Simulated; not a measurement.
**AlGe (quartet): inputs that go wrong at distance Ge1–Al2 = 5.519 Å**

2 inputs are run for AlGe (quartet) as typed; the log has to tell whether the result can be used and what must change.

Computed with an electronic-structure code, Gaussian basis. Level: the settings change from run to run.

15 further runs of the same task are left out: 13 that didn't finish, 2 set aside as unsound or not needed.

### Step 1. What is computed

The geometry derives from a PBE0/def2-TZVP stationary point (not a proven minimum). One bond is set to the value named and the two fragments are kept rigid. No spin-orbit coupling is included. 

2 atoms, charge 0, spin multiplicity 4.

Atoms are counted from 1 here; the program's logs count them from 0.

No contacts short enough for the rule that draws bonds.

### Step 2. Attempt 1

The input, in.yaml:

```yaml
crystal:
  periodic: [false, false, false]
  atoms:
    - {symbol: Ge, position_ang: [0.000000, 0.000000, 0.000000]}
    - {symbol: Al, position_ang: [0.000000, 0.000000, 5.519000]}
basis:
  gaussian: {orbitals: def2-SVP}
magnetization: {spin_polarized: false, initial_magnetization: 3}
correlation: {method: fic_mrcisd_q, electrons: outside_noble_gas, active_space: {window: {electrons: 5, orbitals: 5}, states: [{multiplicity: 5, weights: [1, 1, 1, 1, 1, 1, 1, 1, 1, 1, 1, 1, 1, 1, 1, 1, 1, 1, 1, 1, 1, 1, 1, 1, 1, 1, 1, 1, 1, 1]}]}}
```

Launch:

```sh
$ dft run in.yaml --threads 1 --pin off --events-out ev --progress --plain --max-ram 2393MiB
```

The program printed:

```text
Functional definition: HF
  name "HF"
  cite "Fock, Z. Phys. 61, 126 (1930) doi:10.1007/BF01340294"
  parent pbe
  exchange = exact_x
  correlation = 0
698 factors; integrals over basis functions are off by at most 6.2e-8 eV
mean field evaluation 1: about -63041.9583 eV, gradient 7.7e0 eV
mean field evaluation 2: about -63041.9590 eV, gradient 7.7e0 eV
mean field evaluation 4: about -63042.1754 eV, gradient 6.1e0 eV
mean field evaluation 8: about -63042.1755 eV, gradient 6.1e0 eV
mean field evaluation 16: about -63044.5138 eV, gradient 1.6e-5 eV
mean field evaluation 32: about -63044.4828 eV, gradient 2.7e-6 eV
mean field evaluation 64: about -63044.4813 eV, gradient 8.2e-2 eV
mean field evaluation 96: about -63044.4750 eV, gradient 4.2e-2 eV
mean field evaluation 128: about -63044.5120 eV, gradient 5.0e-2 eV
mean field evaluation 160: about -63044.5011 eV, gradient 1.3e-1 eV
mean field evaluation 192: about -63044.5123 eV, gradient 2.8e-1 eV
mean field evaluation 224: about -63044.0255 eV, gradient 4.1e0 eV
mean field evaluation 256: about -63044.4554 eV, gradient 3.9e-5 eV
mean field -63044.51376686 eV, -2316.8431478257 hartree, gradient 3.3e-6 eV, S^2 3.750000; 23 other end points of the search recorded, 0 dependent functions left out
reference -63044.51376686 eV, -2316.8431478257 hartree; 24, 21 occupied and 26, 29 virtual orbitals, 698 factors
Error: 5 electrons in 5 orbitals have no state of multiplicity 5
```

It took 5 s on 1 thread of Arm Neoverse V1, shared host.

**Diagnosis.** The run stopped with an error. The list of states asked for (weights, spin or count) can't be met. Fix: mend what the message names.

### Step 3. Attempt 2

The input, in.yaml:

```yaml
crystal:
  periodic: [false, false, false]
  atoms:
    - {symbol: Ge, position_ang: [0.000000, 0.000000, 0.000000]}
    - {symbol: Al, position_ang: [0.000000, 0.000000, 5.519000]}
basis:
  gaussian: {orbitals: cc-pVDZ}
magnetization: {spin_polarized: false, initial_magnetization: 3}
correlation: {method: fic_mrcisd_q, electrons: valence, active_space: {window: {electrons: 5, orbitals: 5}, states: [{multiplicity: 4, weights: [1, 1]}], root: 2}}
```

The command is unchanged.

The program printed:

```text
Error: the active space averages no state 2, counted from zero
```

Wall time 0.03 s (1 thread of Arm Neoverse V1, shared host).

What is wrong: The run was refused. The root asked for lies beyond the states averaged. Cure: average more states or name a lower root.

### Step 4. How the runs ended

```csv
attempt,level,ended,cause,time
1,"MRCISD+Q(5,5)/def2-SVP",stopped by an error,"the list of states asked for (weights, spin or count) can't be met",5 s
2,"MRCISD+Q(5,5)/cc-pVDZ",refused,the root asked for lies beyond the states averaged,0.03 s
```

1 stopped by an error, 1 refused.
